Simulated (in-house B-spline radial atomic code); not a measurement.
# Ds¹⁴⁺: excited configurations

Wanted: excitation energies of Ds¹⁴⁺ as differences of total energies (ΔSCF).

The numbers are computed with in-house B-spline radial atomic code version 1 (Dirac-Hartree-Fock, average of configuration, Fermi nucleus, basis-set limit), except any that are marked as measured or tabulated.

## Step 1: The system

| Item | Value |
| --- | --- |
| element | darmstadtium (Z = 110) |
| charge | +14 |
| electrons | 96 |
| configuration | [Rn] 5f10 |
| Hamiltonian | Dirac-Coulomb |
| nucleus | Fermi, rms radius 6.052 fm |

Outer shells as boxes (Hund's rule):

[Rn] 5f10
```
[Rn] core
5f [↑↓][↑↓][↑↓][↑ ][↑ ][↑ ][↑ ]
```

The boxes draw the filling by Hund's rule, which heavy ions in jj coupling don't follow; these runs average over all states of the configuration.

Settings, as recorded:

```ini
Z = 110
electrons = 96.0
configuration = [Rn] 5f10
hamiltonian = dirac
method = hf
spin_polarised = False
nucleus = fermi
rms_radius = 6.0522139476378785
mass_number = 282
atomic_mass = 282.166174
speed_of_light = 137.035999084
```

The reference is known from an earlier run: -44975.961817 hartree in all. Up to eight levels, counted from the top:

| orbital | occupation | energy (eV) | <r> (bohr) |
| --- | --- | --- | --- |
| 5p3/2 | 4 | -715.22 | 0.5579 |
| 5d3/2 | 4 | -551.76 | 0.5902 |
| 5d5/2 | 6 | -522.99 | 0.6134 |
| 6s1/2 | 2 | -378.57 | 0.9214 |
| 6p1/2 | 2 | -333.00 | 0.9627 |
| 5f5/2 | 4.28571 | -330.78 | 0.6898 |
| 5f7/2 | 5.71429 | -324.60 | 0.7026 |
| 6p3/2 | 4 | -280.65 | 1.112 |

## Step 2: Run with [Xe] 4f14 5d10 5f10 6s2 6p5 6g1

The settings differ from step 1 so:

```diff
@@ -2,3 +2,3 @@
 electrons = 96.0
-configuration = [Rn] 5f10
+configuration = [Xe] 4f14 5d10 5f10 6s2 6p5 6g1
 hamiltonian = dirac
```

Results of the run (chosen fields of its result record, rounded):

```text
{
  "status": "converged",
  "scf [iteration, energy, orbital gradient]": [
    [1, -44894.6958256, 3.71],
    [2, -44955.4638372, 1.16],
    [3, -44967.7600256, 0.33],
    [4, -44968.7322096, 0.118],
    [5, -44968.8283632, 0.0413],
    [6, -44968.8409017, 0.0109],
    [7, -44968.8420342, 0.000362],
    [8, -44968.8420349, 5.92e-05],
    [9, -44968.842035, 1.55e-06],
    [10, -44968.842035, 1.36e-07]
  ],
  "energy [hartree]": {"total": -44968.842035, "kinetic": 62860.5027418, "nuclear": -122335.522409, "coulomb": 15143.9667382, "exact_exchange": -637.789105939},
  "breit [hartree]": {"gaunt": 82.55638, "retardation": -8.403608, "frequency_dependence": -2.355427},
  "qed [hartree]": {"self_energy": 78.65032, "uehling": -27.0824, "wichmann_kroll": 1.693897},
  "recoil [hartree]": 0.0433136,
  "total_with_corrections [hartree]": -44843.7395571,
  "orbitals [hartree, bohr; first row names the columns]": [
    ["name", "occ", "eps", "<r>"],
    ["1s1/2", 2.0, -6744.2155, 0.010168],
    ["2s1/2", 2.0, -1374.7915, 0.041708],
    ["2p1/2", 2.0, -1335.9488, 0.032588],
    ["2p3/2", 4.0, -976.16536, 0.045582],
    ["3s1/2", 2.0, -377.94717, 0.11022],
    ["3p1/2", 2.0, -359.53943, 0.10218],
    ["3p3/2", 4.0, -272.29328, 0.12524],
    ["3d3/2", 4.0, -244.02398, 0.107],
    ["3d5/2", 6.0, -228.85511, 0.11334],
    ["4s1/2", 2.0, -116.14232, 0.23666],
    ["4p1/2", 2.0, -107.22947, 0.23249],
    ["4p3/2", 4.0, -82.297965, 0.27389],
    ["4d3/2", 4.0, -68.478834, 0.2657],
    ["4d5/2", 6.0, -64.349212, 0.27697],
    ["5s1/2", 2.0, -37.722427, 0.47095],
    ["5p1/2", 2.0, -33.697048, 0.48002],
    ["5p3/2", 4.0, -26.623439, 0.55862],
    ["4f5/2", 6.0, -46.232807, 0.25683],
    ["4f7/2", 8.0, -45.041743, 0.26208],
    ["5d3/2", 4.0, -20.61937, 0.58949],
    ["5d5/2", 6.0, -19.562534, 0.61267],
    ["5f5/2", 4.2857, -12.492882, 0.68742],
    ["5f7/2", 5.7143, -12.266804, 0.70007],
    ["6s1/2", 2.0, -14.151089, 0.91682],
    ["6p1/2", 1.6667, -12.515973, 0.95743],
    ["6p3/2", 3.3333, -10.572812, 1.1032],
    ["6g7/2", 0.44444, -3.817844, 2.1862],
    ["6g9/2", 0.55556, -3.8119969, 2.1912]
  ],
  "sum_r [bohr^k]": {"-1": 1112.881, "1": 37.19363, "2": 28.50139},
  "energy_minus_base [hartree]": 7.11978233,
  "energy_minus_base_with_corrections [hartree]": 7.09906009
}
```

It took 1.9 s on 1 thread, shared host.

energy_minus_base is the energy less that of the reference run.

## Step 3: Run with [Xe] 4f13 5d10 5f10 6s2 6p6 6f1

The settings differ from step 2 so:

```diff
@@ -2,3 +2,3 @@
 electrons = 96.0
-configuration = [Xe] 4f14 5d10 5f10 6s2 6p5 6g1
+configuration = [Xe] 4f13 5d10 5f10 6s2 6p6 6f1
 hamiltonian = dirac
```

Main fields:

```text
{
  "status": "converged",
  "scf [iteration, energy, orbital gradient]": [
    [1, -44854.8125424, 3.7],
    [2, -44920.1929776, 1.11],
    [3, -44935.7334718, 0.318],
    [4, -44937.0576242, 0.115],
    [5, -44937.1739792, 0.0411],
    [6, -44937.1929344, 0.0113],
    [7, -44937.1942942, 0.000292],
    [8, -44937.1942949, 4.77e-05],
    [9, -44937.1942949, 1.16e-06],
    [10, -44937.1942949, 1.68e-07]
  ],
  "energy [hartree]": {"total": -44937.1942949, "kinetic": 62838.7741399, "nuclear": -122192.353459, "coulomb": 15050.1666327, "exact_exchange": -633.781608556},
  "breit [hartree]": {"gaunt": 82.57076, "retardation": -8.408304, "frequency_dependence": -2.358585},
  "qed [hartree]": {"self_energy": 78.6709, "uehling": -27.08735, "wichmann_kroll": 1.694225},
  "recoil [hartree]": 0.04332809,
  "total_with_corrections [hartree]": -44812.0693242,
  "orbitals [hartree, bohr; first row names the columns]": [
    ["name", "occ", "eps", "<r>"],
    ["1s1/2", 2.0, -6745.5753, 0.010168],
    ["2s1/2", 2.0, -1376.2788, 0.04171],
    ["2p1/2", 2.0, -1337.407, 0.03259],
    ["2p3/2", 4.0, -977.66856, 0.045584],
    ["3s1/2", 2.0, -379.54333, 0.11021],
    ["3p1/2", 2.0, -361.12867, 0.10217],
    ["3p3/2", 4.0, -273.8673, 0.12521],
    ["3d3/2", 4.0, -245.59352, 0.10697],
    ["3d5/2", 6.0, -230.42554, 0.1133],
    ["4s1/2", 2.0, -117.40913, 0.23619],
    ["4p1/2", 2.0, -108.49779, 0.23195],
    ["4p3/2", 4.0, -83.413057, 0.27303],
    ["4d3/2", 4.0, -69.592188, 0.26466],
    ["4d5/2", 6.0, -65.425635, 0.2758],
    ["5s1/2", 2.0, -38.313767, 0.46783],
    ["5p1/2", 2.0, -34.272917, 0.47597],
    ["5p3/2", 4.0, -27.054564, 0.55287],
    ["4f5/2", 5.5714, -47.471403, 0.25476],
    ["4f7/2", 7.4286, -46.265428, 0.2599],
    ["5d3/2", 4.0, -21.004706, 0.58288],
    ["5d5/2", 6.0, -19.914606, 0.60546],
    ["5f5/2", 4.2857, -12.768276, 0.67392],
    ["5f7/2", 5.7143, -12.528015, 0.68615],
    ["6s1/2", 2.0, -14.309664, 0.909],
    ["6p1/2", 2.0, -12.606142, 0.94825],
    ["6p3/2", 4.0, -10.606608, 1.094],
    ["6f5/2", 0.42857, -5.8711976, 1.5727],
    ["6f7/2", 0.57143, -5.8307306, 1.5881]
  ],
  "sum_r [bohr^k]": {"-1": 1111.58, "1": 37.02092, "2": 26.3281},
  "energy_minus_base [hartree]": 38.7675224,
  "energy_minus_base_with_corrections [hartree]": 38.769293
}
```

Run time: 1.6 s. Hardware: 1 thread, shared host.

## Step 4: [Xe] 4f13 5d10 5f10 6s2 6p6 8g1

The settings differ from step 3 so:

```diff
@@ -2,3 +2,3 @@
 electrons = 96.0
-configuration = [Xe] 4f13 5d10 5f10 6s2 6p6 6f1
+configuration = [Xe] 4f13 5d10 5f10 6s2 6p6 8g1
 hamiltonian = dirac
```

Main fields:

```text
{
  "status": "converged",
  "scf [iteration, energy, orbital gradient]": [
    [1, -44849.8954187, 3.7],
    [2, -44918.0218039, 1.1],
    [3, -44932.1176399, 0.325],
    [4, -44933.2977169, 0.123],
    [5, -44933.4082638, 0.0395],
    [6, -44933.4245604, 0.0108],
    [7, -44933.4257517, 0.000471],
    [8, -44933.4257536, 6.22e-05],
    [9, -44933.4257536, 1.28e-06],
    [10, -44933.4257536, 1.38e-07]
  ],
  "energy [hartree]": {"total": -44933.4257536, "kinetic": 62835.346139, "nuclear": -122147.172717, "coulomb": 15012.0347614, "exact_exchange": -633.633936818},
  "breit [hartree]": {"gaunt": 82.57113, "retardation": -8.408294, "frequency_dependence": -2.35873},
  "qed [hartree]": {"self_energy": 78.67182, "uehling": -27.08759, "wichmann_kroll": 1.69424},
  "recoil [hartree]": 0.04332299,
  "total_with_corrections [hartree]": -44808.2998488,
  "orbitals [hartree, bohr; first row names the columns]": [
    ["name", "occ", "eps", "<r>"],
    ["1s1/2", 2.0, -6745.9886, 0.010168],
    ["2s1/2", 2.0, -1376.6968, 0.04171],
    ["2p1/2", 2.0, -1337.8239, 0.03259],
    ["2p3/2", 4.0, -978.08705, 0.045585],
    ["3s1/2", 2.0, -379.96276, 0.11021],
    ["3p1/2", 2.0, -361.54809, 0.10217],
    ["3p3/2", 4.0, -274.28528, 0.12521],
    ["3d3/2", 4.0, -246.01216, 0.10697],
    ["3d5/2", 6.0, -230.84397, 0.1133],
    ["4s1/2", 2.0, -117.81747, 0.23617],
    ["4p1/2", 2.0, -108.9063, 0.23194],
    ["4p3/2", 4.0, -83.818407, 0.27301],
    ["4d3/2", 4.0, -69.998012, 0.26464],
    ["4d5/2", 6.0, -65.83071, 0.27578],
    ["5s1/2", 2.0, -38.707611, 0.46775],
    ["5p1/2", 2.0, -34.665809, 0.47588],
    ["5p3/2", 4.0, -27.44405, 0.55273],
    ["4f5/2", 5.5714, -47.878, 0.25473],
    ["4f7/2", 7.4286, -46.671634, 0.25988],
    ["5d3/2", 4.0, -21.392129, 0.58269],
    ["5d5/2", 6.0, -20.301148, 0.60523],
    ["5f5/2", 4.2857, -13.150382, 0.67336],
    ["5f7/2", 5.7143, -12.909511, 0.68554],
    ["6s1/2", 2.0, -14.680762, 0.90733],
    ["6p1/2", 2.0, -12.971742, 0.9459],
    ["6p3/2", 4.0, -10.956569, 1.0895],
    ["8g7/2", 0.44444, -2.0771635, 4.7099],
    ["8g9/2", 0.55556, -2.0747072, 4.7161]
  ],
  "sum_r [bohr^k]": {"-1": 1111.169, "1": 40.11719, "2": 48.80606},
  "energy_minus_base [hartree]": 42.5360637,
  "energy_minus_base_with_corrections [hartree]": 42.5387684
}
```

Wall time 1.9 s (1 thread, shared host).

## Step 5: [Xe] 4f14 5d10 5f11 6s2 6p5

The settings differ from step 4 so:

```diff
@@ -2,3 +2,3 @@
 electrons = 96.0
-configuration = [Xe] 4f13 5d10 5f10 6s2 6p6 8g1
+configuration = [Xe] 4f14 5d10 5f11 6s2 6p5
 hamiltonian = dirac
```

Main fields:

```text
{
  "status": "converged",
  "scf [iteration, energy, orbital gradient]": [
    [1, -44903.0656156, 3.71],
    [2, -44962.1010758, 1.2],
    [3, -44975.6057132, 0.328],
    [4, -44976.6493914, 0.116],
    [5, -44976.7438031, 0.0415],
    [6, -44976.7574502, 0.0112],
    [7, -44976.7588195, 0.000408],
    [8, -44976.7588205, 6.22e-05],
    [9, -44976.7588206, 1.36e-06],
    [10, -44976.7588206, 1.93e-07]
  ],
  "energy [hartree]": {"total": -44976.7588206, "kinetic": 62866.7721858, "nuclear": -122409.681372, "coulomb": 15205.7784584, "exact_exchange": -639.628092819},
  "breit [hartree]": {"gaunt": 82.55279, "retardation": -8.403108, "frequency_dependence": -2.354881},
  "qed [hartree]": {"self_energy": 78.64614, "uehling": -27.08129, "wichmann_kroll": 1.693828},
  "recoil [hartree]": 0.04330828,
  "total_with_corrections [hartree]": -44851.6620345,
  "orbitals [hartree, bohr; first row names the columns]": [
    ["name", "occ", "eps", "<r>"],
    ["1s1/2", 2.0, -6743.5297, 0.010168],
    ["2s1/2", 2.0, -1374.0845, 0.041708],
    ["2p1/2", 2.0, -1335.2471, 0.032588],
    ["2p3/2", 4.0, -975.45596, 0.045581],
    ["3s1/2", 2.0, -377.22574, 0.11022],
    ["3p1/2", 2.0, -358.81908, 0.10218],
    ["3p3/2", 4.0, -271.57604, 0.12525],
    ["3d3/2", 4.0, -243.30639, 0.107],
    ["3d5/2", 6.0, -228.13735, 0.11335],
    ["4s1/2", 2.0, -115.45617, 0.2367],
    ["4p1/2", 2.0, -106.54301, 0.23253],
    ["4p3/2", 4.0, -81.623, 0.27396],
    ["4d3/2", 4.0, -67.802464, 0.26578],
    ["4d5/2", 6.0, -63.675469, 0.27707],
    ["5s1/2", 2.0, -37.100961, 0.47156],
    ["5p1/2", 2.0, -33.083341, 0.48076],
    ["5p3/2", 4.0, -26.040675, 0.56002],
    ["4f5/2", 6.0, -45.555628, 0.25694],
    ["4f7/2", 8.0, -44.365689, 0.26221],
    ["5d3/2", 4.0, -20.064056, 0.59179],
    ["5d5/2", 6.0, -19.015906, 0.61536],
    ["5f5/2", 4.7143, -11.949759, 0.69457],
    ["5f7/2", 6.2857, -11.727959, 0.70776],
    ["6s1/2", 2.0, -13.716203, 0.92493],
    ["6p1/2", 1.6667, -12.103273, 0.96753],
    ["6p3/2", 3.3333, -10.219667, 1.118]
  ],
  "sum_r [bohr^k]": {"-1": 1113.555, "1": 35.90072, "2": 23.86967},
  "energy_minus_base [hartree]": -0.79700329,
  "energy_minus_base_with_corrections [hartree]": -0.823417331
}
```

Run time: 1.5 s. Hardware: 1 thread, shared host.

Radial density 4πr²n(r) and radial functions P(r) = rR(r):

| r (bohr) | 4πr²n | 5f7/2 | 6p3/2 |
| --- | --- | --- | --- |
| 0.00123 | 80.49 | 0.0000 | 0.0049 |
| 0.00188 | 117.1 | 0.0000 | 0.0102 |
| 0.00287 | 157.2 | 0.0000 | 0.0209 |
| 0.00439 | 188.7 | 0.0000 | 0.0417 |
| 0.00671 | 194.7 | 0.0001 | 0.0791 |
| 0.0103 | 174.2 | 0.0005 | 0.1397 |
| 0.0157 | 166.8 | 0.0023 | 0.2149 |
| 0.0240 | 205.0 | 0.0099 | 0.2624 |
| 0.0367 | 216.8 | 0.0383 | 0.1826 |
| 0.0561 | 183.3 | 0.1274 | -0.0950 |
| 0.0857 | 223.1 | 0.3397 | -0.3504 |
| 0.131 | 172.6 | 0.6538 | -0.0736 |
| 0.200 | 171.2 | 0.7280 | 0.4693 |
| 0.306 | 113.3 | 0.0552 | -0.0009 |
| 0.468 | 69.08 | -1.0298 | -0.6929 |
| 0.716 | 46.76 | -1.2916 | 0.3289 |
| 1.09 | 15.52 | -0.6565 | 1.1778 |
| 1.67 | 1.423 | -0.1250 | 0.5335 |
| 2.56 | 0.008651 | -0.0056 | 0.0478 |
| 3.91 | 7.921e-07 | 0.0000 | 0.0005 |

Clear maxima of the radial density (full grid of the record): 0.0054, 0.030, 0.086, 0.20 bohr.

X-ray form factor of the spherical density:

| sinθ/λ (1/Å) | f (electrons) |
| --- | --- |
| 0 | 96.000 |
| 0.1 | 94.278 |
| 0.2 | 89.521 |
| 0.3 | 82.770 |
| 0.4 | 75.242 |
| 0.6 | 61.370 |
| 0.8 | 51.064 |
| 1 | 43.744 |
| 1.4 | 33.946 |
| 1.8 | 27.070 |
| 2.5 | 18.612 |
| 4 | 11.735 |
| 6 | 7.168 |

## Step 6: [Xe] 4f14 5d10 5f10 6s2 6p5 8p1

The settings differ from step 5 so:

```diff
@@ -2,3 +2,3 @@
 electrons = 96.0
-configuration = [Xe] 4f14 5d10 5f11 6s2 6p5
+configuration = [Xe] 4f14 5d10 5f10 6s2 6p5 8p1
 hamiltonian = dirac
```

Main fields:

```text
{
  "status": "converged",
  "scf [iteration, energy, orbital gradient]": [
    [1, -44895.2446815, 3.71],
    [2, -44955.7729124, 1.17],
    [3, -44967.8407186, 0.332],
    [4, -44968.8288161, 0.114],
    [5, -44968.922119, 0.0411],
    [6, -44968.935282, 0.0107],
    [7, -44968.9364383, 0.000423],
    [8, -44968.9364389, 5.01e-05],
    [9, -44968.9364389, 9.08e-07]
  ],
  "energy [hartree]": {"total": -44968.9364389, "kinetic": 62861.3424337, "nuclear": -122323.587931, "coulomb": 15131.0525678, "exact_exchange": -637.743509875},
  "breit [hartree]": {"gaunt": 82.56293, "retardation": -8.404542, "frequency_dependence": -2.355708},
  "qed [hartree]": {"self_energy": 78.65155, "uehling": -27.08265, "wichmann_kroll": 1.693916},
  "recoil [hartree]": 0.04331337,
  "total_with_corrections [hartree]": -44843.8276251,
  "orbitals [hartree, bohr; first row names the columns]": [
    ["name", "occ", "eps", "<r>"],
    ["1s1/2", 2.0, -6744.3277, 0.010168],
    ["2s1/2", 2.0, -1374.9125, 0.041708],
    ["2p1/2", 2.0, -1336.068, 0.032588],
    ["2p3/2", 4.0, -976.28746, 0.045582],
    ["3s1/2", 2.0, -378.07915, 0.11022],
    ["3p1/2", 2.0, -359.67049, 0.10218],
    ["3p3/2", 4.0, -272.42732, 0.12525],
    ["3d3/2", 4.0, -244.15533, 0.107],
    ["3d5/2", 6.0, -228.98733, 0.11335],
    ["4s1/2", 2.0, -116.28777, 0.23667],
    ["4p1/2", 2.0, -107.37449, 0.23249],
    ["4p3/2", 4.0, -82.445242, 0.2739],
    ["4d3/2", 4.0, -68.624508, 0.26571],
    ["4d5/2", 6.0, -64.495416, 0.27698],
    ["5s1/2", 2.0, -37.871135, 0.47087],
    ["5p1/2", 2.0, -33.844769, 0.47991],
    ["5p3/2", 4.0, -26.766748, 0.5584],
    ["4f5/2", 6.0, -46.376955, 0.25684],
    ["4f7/2", 8.0, -45.186186, 0.26209],
    ["5d3/2", 4.0, -20.758711, 0.58916],
    ["5d5/2", 6.0, -19.700352, 0.61228],
    ["5f5/2", 4.2857, -12.623476, 0.68646],
    ["5f7/2", 5.7143, -12.396596, 0.69905],
    ["6s1/2", 2.0, -14.271571, 0.91547],
    ["6p1/2", 1.6667, -12.632912, 0.95572],
    ["6p3/2", 3.3333, -10.680508, 1.1008],
    ["8p1/2", 0.33333, -4.1267468, 2.7124],
    ["8p3/2", 0.66667, -3.7960621, 2.9503]
  ],
  "sum_r [bohr^k]": {"-1": 1112.772, "1": 37.84769, "2": 32.01787},
  "energy_minus_base [hartree]": 7.02537839,
  "energy_minus_base_with_corrections [hartree]": 7.01099213
}
```

It took 1.6 s on 1 thread, shared host.

## Step 7: The excitation energies

| net move | configuration | energy above the reference (eV) | with Breit, QED, recoil (eV) | largest <r> (bohr) |
| --- | --- | --- | --- | --- |
| 6p → 5f | [Xe] 4f14 5d10 5f11 6s2 6p5 | -21.688 | -22.406 | 1.12 |
| 6p → 8p | [Xe] 4f14 5d10 5f10 6s2 6p5 8p1 | 191.17 | 190.78 | 2.95 |
| 6p → 6g | [Xe] 4f14 5d10 5f10 6s2 6p5 6g1 | 193.74 | 193.18 | 2.19 |
| 4f → 6f | [Xe] 4f13 5d10 5f10 6s2 6p6 6f1 | 1054.92 | 1054.97 | 1.59 |
| 4f → 8g | [Xe] 4f13 5d10 5f10 6s2 6p6 8g1 | 1157.47 | 1157.54 | 4.72 |

Quantum defects of the promoted electron, δ = n − ζ/√(−2ε) with ζ = 15 and ε its orbital energy in hartree:

| promotion | δ |
| --- | --- |
| 6p → 8p | 2.633 |
| 4f → 8g | 0.638 |

**Reading.** At the bottom stands 6p → 5f (-21.688 eV), at the top 4f → 8g (1157.47 eV). 6p → 5f lies below the reference, so at this level the reference is not the lowest of these configurations. Koopmans' estimate of the ionisation threshold is 280.65 eV; 2 configurations exceed it by over 2 % and could autoionise. Two partly filled shells share a symmetry and can mix in the average, which may lower the energy, for: 6p → 8p; 4f → 6f; 4f → 8g. These are averages over configurations, without correlation, not spectroscopic levels.
